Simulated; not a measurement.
## Molecular dynamics of Na₃Si₂Bi₂C₂O₁₄, charge -1

Input file:

```yaml
crystal:
  lattice:
    - [5.411255, 0.0, 0.0]
    - [0.0, 7.025413, 0.0]
    - [-0.1932, 0.0, 9.402691]
  atoms:
    - { symbol: Na, position: [0.78209547, -0.00232217, 0.78794762] }
    - { symbol: Na, position: [0.25181089, 0.53829949, 0.24843476] }
    - { symbol: Na, position: [0.23407547, 0.98048388, 0.21351704] }
    - { symbol: Si, position: [0.26035446, 0.26812704, 0.55585543] }
    - { symbol: Si, position: [0.73370444, 0.76791938, 0.40706128] }
    - { symbol: Bi, position: [0.205333, 0.74015293, 0.64036229] }
    - { symbol: Bi, position: [0.79430213, 0.23300735, 0.37058403] }
    - { symbol: C, position: [0.2281335, 0.7754821, 0.9425944] }
    - { symbol: C, position: [0.80077058, 0.24806906, 0.09201884] }
    - { symbol: O, position: [0.78829473, 0.19626584, 0.96550806] }
    - { symbol: O, position: [0.02768933, 0.74789891, 0.84975198] }
    - { symbol: O, position: [0.41820248, 0.80834807, 0.87388477] }
    - { symbol: O, position: [0.26696649, 0.06714627, 0.67551769] }
    - { symbol: O, position: [0.08156968, 0.45089721, 0.58993237] }
    - { symbol: O, position: [0.85960471, 0.84509482, 0.54135039] }
    - { symbol: O, position: [0.55516072, 0.34855895, 0.52746122] }
    - { symbol: O, position: [0.42057837, 0.77255228, 0.43270188] }
    - { symbol: O, position: [0.1760076, 0.21651043, 0.39085111] }
    - { symbol: O, position: [0.81678497, 0.55213451, 0.33666696] }
    - { symbol: O, position: [0.76891867, 0.92518249, 0.27606424] }
    - { symbol: O, position: [0.58812473, 0.27010969, 0.16243537] }
    - { symbol: O, position: [0.99689227, 0.29013662, 0.16876102] }
    - { symbol: O, position: [0.17598534, 0.76563382, 0.06335056] }
total_charge: -1
basis:
  ecutwfc: 420.0
kpoints:
  mp_grid: { grid: [2, 2, 1] }
hamiltonian:
  xc: lda
scf:
  occupations: { method: fermi_dirac, width: 0.05 }
  lower_state_search: "off"
md:
  timestep: 1
  n_steps: 60
  ensemble: nvt_nose_hoover
  temperature: 1950.0
  initial_velocities: maxwell_boltzmann
  seed: 968594
  nose_hoover: { tau: 50.0, chain_length: 1 }
```

Command:

```bash
$ dft run input.yaml --threads 1 --pin off --max-ram 3072MiB --backend cpu --events-out ev --progress --plain --runs-dir out
```

It goes on from the last frame of an earlier run, with new velocities.

Output, in part (step lines):

```
md step     0: t =     0.00 fs  T =  1950.0 K  F+E_penalty+E_count = -38045.24430596 eV  E_kin = 5.545254 eV  conserved = -38039.69905201 eV  (18 SCF iters)
md step     1: t =     1.00 fs  T =  1981.0 K  F+E_penalty+E_count = -38045.33293231 eV  E_kin = 5.633336 eV  conserved = -38039.69958705 eV  (14 SCF iters)
md step     2: t =     2.00 fs  T =  2000.2 K  F+E_penalty+E_count = -38045.38887766 eV  E_kin = 5.687966 eV  conserved = -38039.70082549 eV  (14 SCF iters)
md step     3: t =     3.00 fs  T =  2000.8 K  F+E_penalty+E_count = -38045.39172610 eV  E_kin = 5.689626 eV  conserved = -38039.70182392 eV  (13 SCF iters)
md step     4: t =     4.00 fs  T =  1976.8 K  F+E_penalty+E_count = -38045.32409560 eV  E_kin = 5.621566 eV  conserved = -38039.70195413 eV  (14 SCF iters)
md step     5: t =     5.00 fs  T =  1926.8 K  F+E_penalty+E_count = -38045.18128939 eV  E_kin = 5.479153 eV  conserved = -38039.70121436 eV  (9 SCF iters)
md step     6: t =     6.00 fs  T =  1853.5 K  F+E_penalty+E_count = -38044.97195678 eV  E_kin = 5.270767 eV  conserved = -38039.69998766 eV  (8 SCF iters)
md step     7: t =     7.00 fs  T =  1762.9 K  F+E_penalty+E_count = -38044.71299780 eV  E_kin = 5.013083 eV  conserved = -38039.69865312 eV  (6 SCF iters)
md step     8: t =     8.00 fs  T =  1661.8 K  F+E_penalty+E_count = -38044.42412242 eV  E_kin = 4.725788 eV  conserved = -38039.69738969 eV  (5 SCF iters)
md step     9: t =     9.00 fs  T =  1557.4 K  F+E_penalty+E_count = -38044.12504095 eV  E_kin = 4.428753 eV  conserved = -38039.69618205 eV  (6 SCF iters)
md step    10: t =    10.00 fs  T =  1456.5 K  F+E_penalty+E_count = -38043.83535140 eV  E_kin = 4.141784 eV  conserved = -38039.69493451 eV  (14 SCF iters)
md step    11: t =    11.00 fs  T =  1366.4 K  F+E_penalty+E_count = -38043.57558693 eV  E_kin = 3.885539 eV  conserved = -38039.69360443 eV  (6 SCF iters)
md step    12: t =    12.00 fs  T =  1294.7 K  F+E_penalty+E_count = -38043.36748855 eV  E_kin = 3.681717 eV  conserved = -38039.69229451 eV  (7 SCF iters)
md step    13: t =    13.00 fs  T =  1248.8 K  F+E_penalty+E_count = -38043.23214051 eV  E_kin = 3.551203 eV  conserved = -38039.69126447 eV  (5 SCF iters)
md step    14: t =    14.00 fs  T =  1234.3 K  F+E_penalty+E_count = -38043.18586036 eV  E_kin = 3.510067 eV  conserved = -38039.69084683 eV  (5 SCF iters)
md step    15: t =    15.00 fs  T =  1253.5 K  F+E_penalty+E_count = -38043.23513505 eV  E_kin = 3.564644 eV  conserved = -38039.69131610 eV  (6 SCF iters)
md step    16: t =    16.00 fs  T =  1303.8 K  F+E_penalty+E_count = -38043.37260412 eV  E_kin = 3.707624 eV  conserved = -38039.69277497 eV  (5 SCF iters)
md step    17: t =    17.00 fs  T =  1377.3 K  F+E_penalty+E_count = -38043.57574305 eV  E_kin = 3.916743 eV  conserved = -38039.69510830 eV  (7 SCF iters)
md step    18: t =    18.00 fs  T =  1461.7 K  F+E_penalty+E_count = -38043.80890840 eV  E_kin = 4.156763 eV  conserved = -38039.69800285 eV  (6 SCF iters)
md step    19: t =    19.00 fs  T =  1541.8 K  F+E_penalty+E_count = -38044.02851608 eV  E_kin = 4.384572 eV  conserved = -38039.70097105 eV  (6 SCF iters)
md step    20: t =    20.00 fs  T =  1602.5 K  F+E_penalty+E_count = -38044.19088558 eV  E_kin = 4.556991 eV  conserved = -38039.70336551 eV  (14 SCF iters)
md step    21: t =    21.00 fs  T =  1632.0 K  F+E_penalty+E_count = -38044.26239668 eV  E_kin = 4.640911 eV  conserved = -38039.70441727 eV  (7 SCF iters)
md step    22: t =    22.00 fs  T =  1626.4 K  F+E_penalty+E_count = -38044.23138552 eV  E_kin = 4.625139 eV  conserved = -38039.70335105 eV  (8 SCF iters)
md step    23: t =    23.00 fs  T =  1593.2 K  F+E_penalty+E_count = -38044.11896690 eV  E_kin = 4.530635 eV  conserved = -38039.70005247 eV  (10 SCF iters)
md step    24: t =    24.00 fs  T =  1550.5 K  F+E_penalty+E_count = -38043.97849750 eV  E_kin = 4.409090 eV  conserved = -38039.69605593 eV  (8 SCF iters)
md step    25: t =    25.00 fs  T =  1518.9 K  F+E_penalty+E_count = -38043.87133734 eV  E_kin = 4.319187 eV  conserved = -38039.69408630 eV  (7 SCF iters)
md step    26: t =    26.00 fs  T =  1508.5 K  F+E_penalty+E_count = -38043.82751214 eV  E_kin = 4.289746 eV  conserved = -38039.69553861 eV  (8 SCF iters)
md step    27: t =    27.00 fs  T =  1512.6 K  F+E_penalty+E_count = -38043.82608499 eV  E_kin = 4.301497 eV  conserved = -38039.69893963 eV  (8 SCF iters)
md step    28: t =    28.00 fs  T =  1514.1 K  F+E_penalty+E_count = -38043.81573977 eV  E_kin = 4.305808 eV  conserved = -38039.70166667 eV  (9 SCF iters)
md step    29: t =    29.00 fs  T =  1498.2 K  F+E_penalty+E_count = -38043.75299738 eV  E_kin = 4.260563 eV  conserved = -38039.70223882 eV  (8 SCF iters)
md step    30: t =    30.00 fs  T =  1460.6 K  F+E_penalty+E_count = -38043.62595561 eV  E_kin = 4.153671 eV  conserved = -38039.70061995 eV  (14 SCF iters)
md step    31: t =    31.00 fs  T =  1408.8 K  F+E_penalty+E_count = -38043.45673529 eV  E_kin = 4.006364 eV  conserved = -38039.69749888 eV  (8 SCF iters)
md step    32: t =    32.00 fs  T =  1358.7 K  F+E_penalty+E_count = -38043.29152717 eV  E_kin = 3.863738 eV  conserved = -38039.69391350 eV  (6 SCF iters)
md step    33: t =    33.00 fs  T =  1328.8 K  F+E_penalty+E_count = -38043.18426320 eV  E_kin = 3.778608 eV  conserved = -38039.69115181 eV  (7 SCF iters)
md step    34: t =    34.00 fs  T =  1333.4 K  F+E_penalty+E_count = -38043.17649312 eV  E_kin = 3.791771 eV  conserved = -38039.69036882 eV  (7 SCF iters)
md step    35: t =    35.00 fs  T =  1376.7 K  F+E_penalty+E_count = -38043.27969111 eV  E_kin = 3.914898 eV  conserved = -38039.69192222 eV  (6 SCF iters)
md step    36: t =    36.00 fs  T =  1450.5 K  F+E_penalty+E_count = -38043.46951036 eV  E_kin = 4.124903 eV  conserved = -38039.69508901 eV  (7 SCF iters)
md step    37: t =    37.00 fs  T =  1538.0 K  F+E_penalty+E_count = -38043.69601513 eV  E_kin = 4.373508 eV  conserved = -38039.69854012 eV  (8 SCF iters)
md step    38: t =    38.00 fs  T =  1619.7 K  F+E_penalty+E_count = -38043.90327787 eV  E_kin = 4.605931 eV  conserved = -38039.70113721 eV  (7 SCF iters)
md step    39: t =    39.00 fs  T =  1680.2 K  F+E_penalty+E_count = -38044.04702841 eV  E_kin = 4.778106 eV  conserved = -38039.70235974 eV  (7 SCF iters)
md step    40: t =    40.00 fs  T =  1711.1 K  F+E_penalty+E_count = -38044.10364123 eV  E_kin = 4.865856 eV  conserved = -38039.70223107 eV  (15 SCF iters)
md step    41: t =    41.00 fs  T =  1711.2 K  F+E_penalty+E_count = -38044.07086429 eV  E_kin = 4.866038 eV  conserved = -38039.70104661 eV  (8 SCF iters)
md step    42: t =    42.00 fs  T =  1685.5 K  F+E_penalty+E_count = -38043.96391422 eV  E_kin = 4.792962 eV  conserved = -38039.69918883 eV  (8 SCF iters)
md step    43: t =    43.00 fs  T =  1643.2 K  F+E_penalty+E_count = -38043.80968323 eV  E_kin = 4.672743 eV  conserved = -38039.69706898 eV  (6 SCF iters)
md step    44: t =    44.00 fs  T =  1595.4 K  F+E_penalty+E_count = -38043.64020344 eV  E_kin = 4.536876 eV  conserved = -38039.69506582 eV  (8 SCF iters)
md step    45: t =    45.00 fs  T =  1553.0 K  F+E_penalty+E_count = -38043.48652136 eV  E_kin = 4.416229 eV  conserved = -38039.69340969 eV  (8 SCF iters)
md step    46: t =    46.00 fs  T =  1525.1 K  F+E_penalty+E_count = -38043.37466334 eV  E_kin = 4.336984 eV  conserved = -38039.69218495 eV  (8 SCF iters)
md step    47: t =    47.00 fs  T =  1518.6 K  F+E_penalty+E_count = -38043.32362095 eV  E_kin = 4.318384 eV  conserved = -38039.69153108 eV  (7 SCF iters)
md step    48: t =    48.00 fs  T =  1536.7 K  F+E_penalty+E_count = -38043.34278714 eV  E_kin = 4.370015 eV  conserved = -38039.69173971 eV  (6 SCF iters)
md step    49: t =    49.00 fs  T =  1578.1 K  F+E_penalty+E_count = -38043.42771114 eV  E_kin = 4.487750 eV  conserved = -38039.69298589 eV  (5 SCF iters)
md step    50: t =    50.00 fs  T =  1635.8 K  F+E_penalty+E_count = -38043.55788221 eV  E_kin = 4.651753 eV  conserved = -38039.69498894 eV  (14 SCF iters)
md step    51: t =    51.00 fs  T =  1698.7 K  F+E_penalty+E_count = -38043.70110336 eV  E_kin = 4.830640 eV  conserved = -38039.69711113 eV  (8 SCF iters)
md step    52: t =    52.00 fs  T =  1754.9 K  F+E_penalty+E_count = -38043.82309968 eV  E_kin = 4.990576 eV  conserved = -38039.69881636 eV  (6 SCF iters)
md step    53: t =    53.00 fs  T =  1794.7 K  F+E_penalty+E_count = -38043.89613067 eV  E_kin = 5.103658 eV  conserved = -38039.69992150 eV  (7 SCF iters)
md step    54: t =    54.00 fs  T =  1811.7 K  F+E_penalty+E_count = -38043.90289007 eV  E_kin = 5.152096 eV  conserved = -38039.70038938 eV  (8 SCF iters)
md step    55: t =    55.00 fs  T =  1804.1 K  F+E_penalty+E_count = -38043.83814762 eV  E_kin = 5.130359 eV  conserved = -38039.69993908 eV  (8 SCF iters)
md step    56: t =    56.00 fs  T =  1775.9 K  F+E_penalty+E_count = -38043.71342634 eV  E_kin = 5.050135 eV  conserved = -38039.69788419 eV  (7 SCF iters)
md step    57: t =    57.00 fs  T =  1740.5 K  F+E_penalty+E_count = -38043.56648495 eV  E_kin = 4.949484 eV  conserved = -38039.69364145 eV  (7 SCF iters)
md step    58: t =    58.00 fs  T =  1722.3 K  F+E_penalty+E_count = -38043.46739193 eV  E_kin = 4.897778 eV  conserved = -38039.68808046 eV  (6 SCF iters)
md step    59: t =    59.00 fs  T =  1750.8 K  F+E_penalty+E_count = -38043.50239016 eV  E_kin = 4.978886 eV  conserved = -38039.68437036 eV  (7 SCF iters)
md step    60: t =    60.00 fs  T =  1844.7 K  F+E_penalty+E_count = -38043.72656095 eV  E_kin = 5.245880 eV  conserved = -38039.68584177 eV  (14 SCF iters)
```

The run went to its last step. The conserved energy stayed within 0.64 meV per atom of its start (net change 0.57 meV per atom), so the integration is sound. The mean temperature of the second half is 17 % below the set value. A run of 0.06 ps of so small a system gives no equilibrium averages. Limits of this set-up: coarse k mesh, charged cell in a uniform background, uncorrected.

Mean squared displacements from the first frame to the last, about the centre of mass: Na 0.14 Å², Si 0.10 Å², Bi 0.03 Å², C 0.14 Å², O 0.33 Å².

Last frame:

```xyz
23
Lattice="5.4113 0.0000 0.0000 0.0000 7.0254 0.0000 -0.1932 0.0000 9.4027" Properties=species:S:1:pos:R:3
Na 3.872 0.159 6.989
Na 1.107 3.573 2.307
Na 0.957 6.924 1.927
Si 1.492 1.624 5.406
Si 3.632 5.447 3.838
Bi 1.018 5.265 5.917
Bi 4.339 1.767 3.593
C 0.734 5.174 8.717
C 4.240 1.679 0.605
O 3.784 0.970 9.032
O -0.252 4.953 8.175
O 1.688 5.563 7.986
O 0.761 0.449 5.904
O 0.911 2.962 6.164
O 4.203 5.698 5.478
O 2.939 1.881 5.765
O 1.983 5.550 3.636
O 1.161 1.881 3.728
O 4.386 3.801 3.422
O 4.421 6.569 2.805
O 3.147 2.006 1.445
O 5.455 1.873 0.992
O 1.169 4.885 0.590
```

Run time: 13 min on 1 thread of Intel(R) Xeon(R) Processor @ 2.50GHz (Skylake/Cascade Lake), on a shared host, peak memory 0.7 GiB.
